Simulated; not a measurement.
# ZrPOs: one candidate structure, part 2 of 4

Where does ZrPOs go from the start given, structure listed in a database for this formula (Pnma, No. 62)?

DFT PBEsol, scalar-relativistic, plane waves, PAW.

## (3) A loose first relaxation

Edit input.yaml of step 2 so:

```diff
@@ -21,3 +21,3 @@
 kpoints:
-  mp_grid: { grid: [4, 6, 4] }
+  mp_grid: { grid: [4, 4, 4] }
 hamiltonian:
@@ -31 +31,6 @@
   eigenvalues: true
+relax:
+  adjacent_minimum: "off"
+  f_tol: 0.04
+  max_steps: 70
+  cell: { stress_tol: 0.4 }
```

On the command line:

```
$ dft run input.yaml --threads 1 --pin off --max-ram 2560MiB --backend cpu --events-out ev --progress --plain --runs-dir out
```

The log of the run:

```text
Warning: RAYON_NUM_THREADS=1 ignored (pool sized by the plan → 1); use --threads N
Engine: dft, x86_64-unknown-linux-gnu
Pseudopotentials: kind: paw
Pseudopotential: Zr, paw, valence charge 12, recommended cutoff 420 eV (normal), Zr.paw
Pseudopotential: P, paw, valence charge 5, recommended cutoff 420 eV (normal), P.paw
Pseudopotential: Os, paw, valence charge 16, recommended cutoff 420 eV (normal), Os.paw
Functional definition: PBEsol
  exchange = pbesol_x
  correlation = pbesol_c
Crystal: 12 atoms, lattice volume = 184.626 Å³
Basis set: ecut = 420 eV, 3609 PW (Γ), exchange–correlation on 90×54×100 points (8 copies of the dense FFT grid, shifted against one another)
Bands: 80, of which v1, the nominal top of the filled ones, is band 66 counted from 1 (65 counted from 0)
Symmetry: 8 space group operations
Space group: Pnma (ITA 62), of the structure as read, at distance tolerance 5.7e-5 Å
k-points: 27 of 64
Non-local potential: Zr, projectors of the file, l = 0: 3, l = 1: 2, l = 2: 2, l = 3: 2
Non-local potential: P, projectors of the file, l = 0: 2, l = 1: 2, l = 2: 2
Non-local potential: Os, projectors of the file, l = 0: 3, l = 1: 2, l = 2: 2, l = 3: 1
PAW form: soft (Blöchl's): semilocal exchange-correlation on the pseudo side does not see the compensation charge
PAW frozen core: Zr, regenerated for the run's functional, and the local potential with it (the file was generated under x = pbe(κ = 0.804, μ = 0.2195149727645171), c = pbe(β = 0.06672455060314922))
PAW frozen core: P, regenerated for the run's functional, and the local potential with it (the file was generated under x = pbe(κ = 0.804, μ = 0.2195149727645171), c = pbe(β = 0.06672455060314922))
PAW frozen core: Os, regenerated for the run's functional, and the local potential with it (the file was generated under x = pbe(κ = 0.804, μ = 0.2195149727645171), c = pbe(β = 0.06672455060314922))
PAW one-centre angular grid: Zr, 590 points (default); XC on 64 Gauss nodes
PAW one-centre angular grid: P, 110 points (default); XC on 64 Gauss nodes
PAW one-centre angular grid: Os, 590 points (default); XC on 64 Gauss nodes
Initial density: superposition of atomic densities (neutral atoms: chi_scale 0, normalization atom), corrected by the library's trained network
Initial wavefunctions: pseudopotential atomic-orbital guess
Functional: x = pbesol(κ = 0.804, μ = 0.12345679012345678), c = pbesol(β = 0.046)
SCF iter   1: F=—  HF=-64491.187635 eV  |F-HF|=—  |Δ(HF+E_count)|=         —  Δρ=5.64e-3  dr2=4.30e-2  ethr=1.77e-3  ⟨swp⟩=6.2  Hψ=7829  notcnv=0
preconditioner: auto → Kerker (q_TF=auto, 2.580 Å⁻¹)  [metal: Δε(μ)=0.034 eV  Ē_g=6.553 eV  σ=0.100 eV  W_gap=0.19  n_scr=54 (ndim 8)  ℏωp=22.5 eV  f_vac=0.000  D(μ)=6.48/eV (n_scr^D=42)]
SCF iter   2: F=—  HF=-64491.181412 eV  |F-HF|=—  |Δ(HF+E_count)|=   6.22e-3  Δρ=3.10e-3  dr2=1.22e-2  ethr=3.26e-5  ⟨swp⟩=1.7  Hψ=2700  notcnv=0
SCF iter   3: F=—  HF=-64491.179244 eV  |F-HF|=—  |Δ(HF+E_count)|=   2.17e-3  Δρ=4.10e-4  dr2=2.71e-4  ethr=9.21e-6  ⟨swp⟩=2.0  Hψ=2913  notcnv=0
SCF iter   4: F=—  HF=-64491.179208 eV  |F-HF|=—  |Δ(HF+E_count)|=   3.58e-5  Δρ=9.86e-5  dr2=1.42e-5  ethr=2.05e-7  ⟨swp⟩=2.0  Hψ=2897  notcnv=0
SCF iter   5: F=—  HF=-64491.179184 eV  |F-HF|=—  |Δ(HF+E_count)|=   2.34e-5  Δρ=1.98e-5  dr2=9.86e-7  ethr=1.08e-8  ⟨swp⟩=2.3  Hψ=3341  notcnv=0
SCF iter   6: F=-64491.179184 eV  HF=-64491.179184 eV  |F-HF|=1.94e-8  |Δ(HF+E_count)|=   1.86e-7  Δρ=3.55e-6  dr2=3.15e-8  ethr=7.58e-11  ⟨swp⟩=9.1  Hψ=8883  notcnv=0
SCF 1 converged in 6 iterations: F = -64491.179184 eV  dr2 = 3.15e-8
relax step   1: F+E_penalty+E_count = -64491.17918427 eV  Δ(F+E_penalty+E_count) = +0.000e0 eV  max|allowed force component| = 2.060e-1 eV/Å  Δτ_max = 0.0000 Å  P = -4.280 GPa  Ω = 184.626 Å³  (6 SCF iters, dr2 threshold 1.00e-7 eV, accepted)
Crystal: 12 atoms, lattice volume = 177.123 Å³
Basis set: ecut = 420 eV, 3497 PW (Γ), exchange–correlation on 90×54×100 points (8 copies of the dense FFT grid, shifted against one another)
Initial density: handed on by an earlier stage of this run
Initial wavefunctions: those handed on with the density
iter 1 solved again at ethr=1.68e-4 eV; its pass at ethr=3.10e-3 eV (dr2=2.21e-1 eV) is discarded
SCF iter   1: F=—  HF=-64491.174975 eV  |F-HF|=—  |Δ(HF+E_count)|=         —  Δρ=7.45e-3  dr2=2.21e-1  ethr=1.68e-4  ⟨swp⟩=1.0  Hψ=11100  notcnv=0
preconditioner: auto → Kerker (q_TF=auto, 2.598 Å⁻¹)  [metal: Δε(μ)=0.069 eV  Ē_g=6.781 eV  σ=0.100 eV  W_gap=0.35  n_scr=54 (ndim 8)  ℏωp=23.0 eV  f_vac=0.000  D(μ)=6.82/eV (n_scr^D=60)]
SCF iter   2: F=—  HF=-64491.149493 eV  |F-HF|=—  |Δ(HF+E_count)|=   2.55e-2  Δρ=3.64e-3  dr2=5.50e-2  ethr=1.68e-4  ⟨swp⟩=1.0  Hψ=2160  notcnv=0
SCF iter   3: F=—  HF=-64491.140290 eV  |F-HF|=—  |Δ(HF+E_count)|=   9.20e-3  Δρ=5.38e-4  dr2=1.30e-3  ethr=4.17e-5  ⟨swp⟩=2.0  Hψ=2556  notcnv=0
SCF iter   4: F=—  HF=-64491.139978 eV  |F-HF|=—  |Δ(HF+E_count)|=   3.12e-4  Δρ=1.09e-4  dr2=2.70e-5  ethr=9.83e-7  ⟨swp⟩=2.0  Hψ=2960  notcnv=0
SCF iter   5: F=—  HF=-64491.139944 eV  |F-HF|=—  |Δ(HF+E_count)|=   3.35e-5  Δρ=1.70e-5  dr2=7.73e-7  ethr=2.05e-8  ⟨swp⟩=2.0  Hψ=2990  notcnv=0
SCF iter   6: F=-64491.139944 eV  HF=-64491.139944 eV  |F-HF|=1.58e-8  |Δ(HF+E_count)|=   1.69e-7  Δρ=3.48e-6  dr2=2.98e-8  ethr=5.86e-10  ⟨swp⟩=3.6  Hψ=7890  notcnv=0
SCF 2 converged in 6 iterations: F = -64491.139944 eV  dr2 = 2.98e-8
relax step   2: F+E_penalty+E_count = -64491.13994423 eV  Δ(F+E_penalty+E_count) = +3.924e-2 eV  max|allowed force component| = 1.882e-1 eV/Å  Δτ_max = 0.0364 Å  P = +5.817 GPa  Ω = 177.123 Å³  energy of the carried Pulay correction = +2.387e-3 eV  (6 SCF iters, dr2 threshold 1.20e-6 eV, rejected (line search))
Crystal: 12 atoms, lattice volume = 181.438 Å³
Basis set: ecut = 420 eV, 3577 PW (Γ), exchange–correlation on 90×54×100 points (8 copies of the dense FFT grid, shifted against one another)
iter 1 solved again at ethr=6.90e-5 eV; its pass at ethr=3.10e-3 eV (dr2=9.11e-2 eV) is discarded
SCF iter   1: F=—  HF=-64491.248268 eV  |F-HF|=—  |Δ(HF+E_count)|=         —  Δρ=4.66e-3  dr2=9.22e-2  ethr=6.90e-5  ⟨swp⟩=1.0  Hψ=9686  notcnv=0
preconditioner: auto → Kerker (q_TF=auto, 2.587 Å⁻¹)  [metal: Δε(μ)=0.040 eV  Ē_g=6.692 eV  σ=0.100 eV  W_gap=0.22  n_scr=54 (ndim 8)  ℏωp=22.7 eV  f_vac=0.000  D(μ)=6.46/eV (n_scr^D=46)]
SCF iter   2: F=—  HF=-64491.237554 eV  |F-HF|=—  |Δ(HF+E_count)|=   1.07e-2  Δρ=2.33e-3  dr2=2.44e-2  ethr=6.90e-5  ⟨swp⟩=1.0  Hψ=2160  notcnv=0
SCF iter   3: F=—  HF=-64491.233504 eV  |F-HF|=—  |Δ(HF+E_count)|=   4.05e-3  Δρ=3.27e-4  dr2=4.59e-4  ethr=1.85e-5  ⟨swp⟩=2.0  Hψ=2600  notcnv=0
SCF iter   4: F=—  HF=-64491.233404 eV  |F-HF|=—  |Δ(HF+E_count)|=   9.93e-5  Δρ=6.40e-5  dr2=1.14e-5  ethr=3.48e-7  ⟨swp⟩=2.0  Hψ=2977  notcnv=0
SCF iter   5: F=—  HF=-64491.233370 eV  |F-HF|=—  |Δ(HF+E_count)|=   3.45e-5  Δρ=1.13e-5  dr2=3.36e-7  ethr=8.63e-9  ⟨swp⟩=2.0  Hψ=3000  notcnv=0
SCF iter   6: F=—  HF=-64491.233370 eV  |F-HF|=—  |Δ(HF+E_count)|=   7.97e-8  Δρ=2.29e-6  dr2=1.08e-8  ethr=2.55e-10  ⟨swp⟩=2.0  Hψ=3084  notcnv=0
SCF iter   7: F=-64491.233370 eV  HF=-64491.233370 eV  |F-HF|=1.82e-10  |Δ(HF+E_count)|=   2.29e-9  Δρ=4.30e-7  dr2=3.88e-10  ethr=5.82e-12  ⟨swp⟩=5.3  Hψ=7398  notcnv=0
SCF 3 converged in 7 iterations: F = -64491.233370 eV  dr2 = 3.88e-10
relax step   3: F+E_penalty+E_count = -64491.23336970 eV  Δ(F+E_penalty+E_count) = -5.419e-2 eV  max|allowed force component| = 2.584e-2 eV/Å  Δτ_max = 0.0146 Å  P = -0.239 GPa  Ω = 181.438 Å³  energy of the carried Pulay correction = +1.002e-3 eV  (7 SCF iters, accepted)
Crystal: 12 atoms, lattice volume = 181.224 Å³
Basis set: ecut = 420 eV, 3569 PW (Γ), exchange–correlation on 90×54×100 points (8 copies of the dense FFT grid, shifted against one another)
iter 1 solved again at ethr=1.24e-7 eV; its pass at ethr=3.10e-3 eV (dr2=1.63e-4 eV) is discarded
SCF iter   1: F=—  HF=-64491.233668 eV  |F-HF|=—  |Δ(HF+E_count)|=         —  Δρ=2.79e-4  dr2=1.71e-4  ethr=1.24e-7  ⟨swp⟩=3.0  Hψ=9045  notcnv=0
preconditioner: auto → Kerker (q_TF=auto, 2.588 Å⁻¹)  [metal: Δε(μ)=0.052 eV  Ē_g=6.680 eV  σ=0.100 eV  W_gap=0.28  n_scr=54 (ndim 8)  ℏωp=22.7 eV  f_vac=0.000  D(μ)=6.67/eV (n_scr^D=54)]
SCF iter   2: F=—  HF=-64491.233600 eV  |F-HF|=—  |Δ(HF+E_count)|=   6.77e-5  Δρ=1.55e-4  dr2=5.52e-5  ethr=1.24e-7  ⟨swp⟩=1.0  Hψ=2160  notcnv=0
SCF iter   3: F=—  HF=-64491.233582 eV  |F-HF|=—  |Δ(HF+E_count)|=   1.84e-5  Δρ=2.42e-5  dr2=1.98e-6  ethr=4.19e-8  ⟨swp⟩=2.1  Hψ=2885  notcnv=0
iter 4 did not close the SCF: its close was put off for the readings that it lacked (scf_convergence_deferred on its scf_iter line)
SCF iter   4: F=-64491.233581 eV  HF=-64491.233581 eV  |F-HF|=6.67e-8  |Δ(HF+E_count)|=   8.23e-7  Δρ=6.30e-6  dr2=1.01e-7  ethr=1.50e-9  ⟨swp⟩=2.0  Hψ=2877  notcnv=0
iter 5 did not close the SCF: its close was put off for the readings that it lacked (scf_convergence_deferred on its scf_iter line)
SCF iter   5: F=-64491.233581 eV  HF=-64491.233581 eV  |F-HF|=1.19e-9  |Δ(HF+E_count)|=   2.17e-8  Δρ=1.32e-6  dr2=2.77e-9  ethr=7.62e-11  ⟨swp⟩=2.0  Hψ=2999  notcnv=0
SCF iter   6: F=-64491.233581 eV  HF=-64491.233581 eV  |F-HF|=5.82e-11  |Δ(HF+E_count)|=  6.91e-10  Δρ=2.46e-7  dr2=1.61e-10  ethr=2.10e-12  ⟨swp⟩=1.0  Hψ=6012  notcnv=0
SCF 4 converged in 6 iterations: F = -64491.233581 eV  dr2 = 1.61e-10
relax step   4: F+E_penalty+E_count = -64491.23358073 eV  Δ(F+E_penalty+E_count) = -2.110e-4 eV  max|allowed force component| = 2.306e-2 eV/Å  Δτ_max = 0.0017 Å  P = +0.065 GPa  Ω = 181.224 Å³  energy of the carried Pulay correction = +1.070e-3 eV  (6 SCF iters, dr2 threshold 4.66e-7 eV, accepted)
Initial wavefunctions: pseudopotential atomic-orbital guess (no wavefunctions were taken with the density)
iter 1 solved again at ethr=2.17e-7 eV; its pass at ethr=3.10e-3 eV (dr2=2.86e-4 eV) is discarded
SCF iter   1: F=—  HF=-64491.232491 eV  |F-HF|=—  |Δ(HF+E_count)|=         —  Δρ=3.58e-5  dr2=3.34e-7  ethr=2.17e-7  ⟨swp⟩=3.0  Hψ=12717  notcnv=0
preconditioner: auto → Kerker (q_TF=auto, 2.588 Å⁻¹)  [metal: Δε(μ)=0.051 eV  Ē_g=6.681 eV  σ=0.100 eV  W_gap=0.28  n_scr=54 (ndim 8)  ℏωp=22.7 eV  f_vac=0.000  D(μ)=6.66/eV (n_scr^D=54)]
SCF iter   2: F=—  HF=-64491.232471 eV  |F-HF|=—  |Δ(HF+E_count)|=   1.96e-5  Δρ=1.88e-5  dr2=8.65e-8  ethr=2.53e-10  ⟨swp⟩=2.1  Hψ=3916  notcnv=0
iter 3 did not close the SCF: its close was put off for the readings that it lacked (scf_convergence_deferred on its scf_iter line)
SCF iter   3: F=-64491.232471 eV  HF=-64491.232471 eV  |F-HF|=3.64e-11  |Δ(HF+E_count)|=   3.23e-8  Δρ=7.07e-7  dr2=2.91e-10  ethr=6.55e-11  ⟨swp⟩=2.0  Hψ=2700  notcnv=0
iter 4 did not close the SCF: its close was put off for the readings that it lacked (scf_convergence_deferred on its scf_iter line)
SCF iter   4: F=-64491.232471 eV  HF=-64491.232471 eV  |F-HF|=7.28e-12  |Δ(HF+E_count)|=  2.91e-10  Δρ=2.04e-7  dr2=4.47e-11  ethr=1.00e-12  ⟨swp⟩=1.4  Hψ=2412  notcnv=0
iter 5 did not close the SCF: its close was put off for the readings that it lacked (scf_convergence_deferred on its scf_iter line)
SCF iter   5: F=-64491.232471 eV  HF=-64491.232471 eV  |F-HF|=7.28e-12  |Δ(HF+E_count)|=  2.18e-11  Δρ=2.03e-8  dr2=7.92e-13  ethr=1.00e-12  ⟨swp⟩=1.0  Hψ=2160  notcnv=0
iter 6 did not close the SCF: its close was put off for the readings that it lacked (scf_convergence_deferred on its scf_iter line)
SCF iter   6: F=-64491.232471 eV  HF=-64491.232471 eV  |F-HF|=2.91e-11  |Δ(HF+E_count)|=  3.64e-11  Δρ=4.47e-9  dr2=3.22e-14  ethr=1.00e-12  ⟨swp⟩=1.0  Hψ=2160  notcnv=0
SCF iter   7: F=-64491.232471 eV  HF=-64491.232471 eV  |F-HF|=7.28e-12  |Δ(HF+E_count)|=  1.46e-11  Δρ=1.20e-9  dr2=3.36e-15  ethr=1.00e-12  ⟨swp⟩=1.2  Hψ=4543  notcnv=0
SCF 5 converged in 7 iterations: F = -64491.232471 eV  dr2 = 3.36e-15
relax step   5: F+E_penalty+E_count = -64491.23247124 eV  Δ(F+E_penalty+E_count) = +1.109e-3 eV  max|allowed force component| = 2.306e-2 eV/Å  Δτ_max = 0.0000 Å  P = +0.065 GPa  Ω = 181.224 Å³  stress off target by 9.65e-2 GPa  SCF on the basis re-selected at this cell (its energy is not comparable with the rows above)  (7 SCF iters)
basis re-selected at this cell: Δ(F+E_penalty+E_count) = +1.109e-3 eV, ΔP = +0.001 GPa vs the last step (what re-selecting the basis moved, of the pressure what is left beyond the Pulay correction that the steps carried, after the strain that the cell walked since its last selection, with what the two solves' SCF thresholds leave and, on support functions, any second-order correction that the steps lacked; it is no measure of the basis error at this ecutwfc). This SCF's stress stands 9.65e-2 GPa from its target on what of the cell is left free (relax.cell.stress_tol is 4.00e-1 GPa) and its largest allowed force component is 2.31e-2 eV/Å (relax.f_tol is 4.00e-2 eV/Å): within both
SCF converged after 7 iterations
Free energy (F): -64491.232471 eV
Harris-Foulkes:  -64491.232471 eV  (|F-HF|=7.28e-12)
Internal energy: -64491.199159 eV  (E = F + TS)
E sigma→0 (E₀):  -64491.215815 eV
Entropy (-TS):   -0.033312 eV (-2.776 meV/atom)
Fermi energy:    18.972177 eV
--- Per-component energies (eV) ---
  E_band       = -615.758020
  E_kinetic    = 3911.165721
  E_local      = -6983.645567  (includes V_loc(G=0)·N_el)
  E_nonlocal   = 457.281534
  E_hartree    = 2687.129866
  E_xc         = -1967.844522
  E_vxc        = -2166.992551  (∫ρ·V_xc dr)
  E_paw        = -49338.125972  (= ΣΔE_a)
  E_vpaw       = -1207.826742  (= ΣTr[D̂ρ^β])
  E_aug_tail   = -0.000150  (compensation charges beyond the density's cutoff)
  E_ewald      = -13258.999068
  E_core_change = 1.838998  (= ΣΔE_core)
  E_smearing   = -0.033312  (= −TS)
  E_closure    = 0.000000  (closes the sum)
  Σ components = -64491.232471   (vs F -64491.232471, Δ=0.00e0)
--- Forces (eV/Å), atoms counted from 1 ---
  atom   1  Zr     0.00213925     0.00000000     0.02197126
  atom   2  Zr     0.00213925     0.00000000    -0.02197126
  atom   3  Zr    -0.00213925    -0.00000000    -0.02197126
  atom   4  Zr    -0.00213925    -0.00000000     0.02197126
  atom   5  P      0.01819768     0.00000000     0.00919308
  atom   6  P      0.01819768    -0.00000000    -0.00919308
  atom   7  P     -0.01819768     0.00000000    -0.00919308
  atom   8  P     -0.01819768     0.00000000     0.00919308
  atom   9  Os    -0.02306343     0.00000000     0.00197870
  atom  10  Os    -0.02306343    -0.00000000    -0.00197870
  atom  11  Os     0.02306343    -0.00000000    -0.00197870
  atom  12  Os     0.02306343     0.00000000     0.00197870
  max |Σ_I F_I| component: 2.02e-17 eV/Å
--- Stress (GPa, compression-positive) ---
        0.096548       0.000000      -0.000000
        0.000000       0.008349       0.000000
       -0.000000       0.000000       0.090652
  P = ⅓ Tr σ = 0.0652 GPa (0.652 kbar)
--- Band table (eV; the first three rows and the last of 27) ---
  k-point 0: bands = ["-66.8722", "-66.8722", "-66.8574", "-66.8574", "-29.7069", "-29.6834", "-29.6704", "-29.6373", "-26.4440", "-26.4425", "-26.4411", "-26.4387", "-26.4047", "-26.4008", "-26.3809", "-26.3792", "-26.2760", "-26.2731", "-26.2499", "-26.2494", "-8.0779", "-8.0188", "-7.9420", "-7.9398", "-7.9121", "-7.8736", "-7.7805", "-7.7348", "-7.7280", "-7.6637", "-7.6500", "-7.6454", "5.5033", "6.9617", "7.1351", "7.2080", "11.8454", "11.9048", "12.6031", "12.6484", "12.7441", "12.9715", "13.0652", "13.1535", "13.3995", "13.5990", "14.6134", "14.6867", "15.0381", "15.1647", "15.5178", "15.7047", "16.0211", "16.0872", "16.4345", "16.7939", "16.8480", "17.1436", "17.2460", "17.4653", "17.5275", "17.6051", "17.9055", "18.3880", "18.7005", "19.0032", "19.0203", "20.0988", "20.1344", "20.2237", "20.2925", "20.3622", "20.7077", "21.0681", "21.5166", "21.7453", "21.8434", "21.9386", "21.9959", "22.2730"]
  k-point 1: bands = ["-66.8722", "-66.8722", "-66.8574", "-66.8574", "-29.7059", "-29.6926", "-29.6598", "-29.6397", "-26.4442", "-26.4420", "-26.4414", "-26.4389", "-26.4041", "-26.4014", "-26.3807", "-26.3795", "-26.2755", "-26.2735", "-26.2498", "-26.2495", "-8.0685", "-8.0243", "-7.9420", "-7.9368", "-7.9087", "-7.8827", "-7.7703", "-7.7392", "-7.7167", "-7.6725", "-7.6550", "-7.6515", "5.6695", "6.6298", "7.2275", "7.2414", "11.9495", "12.1578", "12.4057", "12.5079", "12.6945", "12.9080", "13.0814", "13.2600", "13.3478", "13.8600", "14.4075", "14.8055", "14.8752", "15.1565", "15.5588", "15.5938", "16.0045", "16.2955", "16.4203", "16.7271", "16.9132", "17.0418", "17.2041", "17.4128", "17.4529", "17.5732", "17.8317", "18.0638", "18.9814", "19.1461", "19.4831", "19.6782", "19.8878", "20.2887", "20.4602", "20.5061", "20.8245", "21.0513", "21.5083", "21.7356", "21.7860", "22.0617", "22.0893", "22.5006"]
  k-point 2: bands = ["-66.8722", "-66.8722", "-66.8574", "-66.8574", "-29.7017", "-29.7017", "-29.6473", "-29.6473", "-26.4435", "-26.4435", "-26.4398", "-26.4398", "-26.4027", "-26.4027", "-26.3801", "-26.3801", "-26.2745", "-26.2745", "-26.2497", "-26.2497", "-8.0452", "-8.0452", "-7.9368", "-7.9368", "-7.8982", "-7.8982", "-7.7522", "-7.7522", "-7.6933", "-7.6933", "-7.6592", "-7.6592", "6.1044", "6.1044", "7.2609", "7.2609", "12.1818", "12.1818", "12.3967", "12.3967", "12.8045", "12.8045", "13.0211", "13.0211", "13.8443", "13.8443", "14.3248", "14.3248", "15.3023", "15.3023", "15.3515", "15.3515", "16.2961", "16.2961", "16.5971", "16.5971", "16.8153", "16.8153", "17.0459", "17.0459", "17.5088", "17.5088", "18.1868", "18.1868", "19.1286", "19.1286", "19.5059", "19.5059", "20.1515", "20.1515", "20.5243", "20.5243", "21.2823", "21.2823", "21.5447", "21.5447", "21.7141", "21.7141", "22.0904", "22.0904"]
  k-point 26: bands = ["-66.8647", "-66.8647", "-66.8647", "-66.8647", "-29.6693", "-29.6693", "-29.6693", "-29.6693", "-26.4413", "-26.4413", "-26.4413", "-26.4413", "-26.4153", "-26.4153", "-26.4153", "-26.4153", "-26.2496", "-26.2496", "-26.2496", "-26.2496", "-8.0248", "-8.0248", "-8.0248", "-8.0248", "-7.8574", "-7.8574", "-7.8574", "-7.8574", "-7.6920", "-7.6920", "-7.6920", "-7.6920", "7.1180", "7.1180", "7.1180", "7.1180", "11.9144", "11.9144", "11.9144", "11.9144", "13.5644", "13.5644", "13.5644", "13.5644", "14.1072", "14.1072", "14.1072", "14.1072", "15.5285", "15.5285", "15.5285", "15.5285", "16.3016", "16.3016", "16.3016", "16.3016", "16.7836", "16.7836", "16.7836", "16.7836", "17.4820", "17.4820", "17.4820", "17.4820", "18.8859", "18.8859", "18.8859", "18.8859", "20.5497", "20.5497", "20.5497", "20.5497", "21.4038", "21.4038", "21.4038", "21.4038", "22.7324", "22.7324", "22.7324", "22.7324"]
--- Relaxed structure (4 steps of the walk, 3 accepted, 1 SCFs on fresh bases) ---
  F+E_penalty+E_count = -64491.23247124 eV   max|allowed force component| = 2.306e-2 eV/Å   (the final SCF, on the basis selected at the relaxed cell)
  cell:  # Å, volume = 181.2236 Å³
    - [6.417925478301723, 7.64549356111758e-34, 4.36885346349576e-34]
    - [5.2984590428151335e-34, 3.884880462835739, -1.3246147607037834e-34]
    - [4.937696359728841e-34, -2.4688481798644205e-34, 7.268460755510095]
  atoms:
    - { symbol: Zr, position: [0.020298026078034635, 0.25, 0.8217855480814924] }
    - { symbol: Zr, position: [0.5202980260780347, 0.25, 0.6782144519185075] }
    - { symbol: Zr, position: [0.9797019739219656, 0.7500000000000001, 0.1782144519185076] }
    - { symbol: Zr, position: [0.47970197392196534, 0.7500000000000001, 0.3217855480814923] }
    - { symbol: P, position: [0.7766827850436998, 0.25, 0.3763629201262608] }
    - { symbol: P, position: [0.27668278504369975, 0.25, 0.1236370798737391] }
    - { symbol: P, position: [0.22331721495630025, 0.7500000000000001, 0.6236370798737391] }
    - { symbol: P, position: [0.7233172149563002, 0.7500000000000001, 0.8763629201262608] }
    - { symbol: Os, position: [0.15114587545931435, 0.25, 0.4398968572364915] }
    - { symbol: Os, position: [0.6511458754593145, 0.25, 0.06010314276350849] }
    - { symbol: Os, position: [0.8488541245406855, 0.7500000000000001, 0.5601031427635086] }
    - { symbol: Os, position: [0.3488541245406856, 0.7500000000000001, 0.9398968572364915] }
```

Wall time 2.4 min (1 thread of Oxide Virtual Turin-like (Zen 5), shared host); peak memory 0.68 GiB.

Step by step:

| step | E - E(step 1) (eV/cell) | largest force component (eV/Å) | pressure (GPa) | volume (Å³) |
| --- | --- | --- | --- | --- |
| 1 | 0.0000 | 0.2060 | -4.28 | 184.63 |
| 2 | 0.0392 | 0.1882 | 5.82 | 177.12 |
| 3 | -0.0542 | 0.0258 | -0.24 | 181.44 |
| 4 | -0.0544 | 0.0231 | 0.06 | 181.22 |
| 5 | -0.0533 | 0.0231 | 0.07 | 181.22 |

Step 1 is the start. Step 5 repeats the geometry before it on a plane-wave basis chosen anew for that cell, so its energy need not be comparable with the rows above. Step 2 was tried and not accepted.

|  | before | after | change |
| --- | --- | --- | --- |
| a (Å) | 6.458 | 6.418 | -0.6 % |
| b (Å) | 3.916 | 3.885 | -0.8 % |
| c (Å) | 7.299 | 7.268 | -0.4 % |
| volume (Å³/atom) | 15.39 | 15.10 | -1.8 % |
| shortest distance (Å) | 2.414 | 2.402 | -0.5 % |
| space group (0.01 Å) | Pnma | Pnma | same |

Forces and stress were held to the start's 8 operations: a distortion of lower symmetry was not tested.

(Continued in part 3 of 4.)
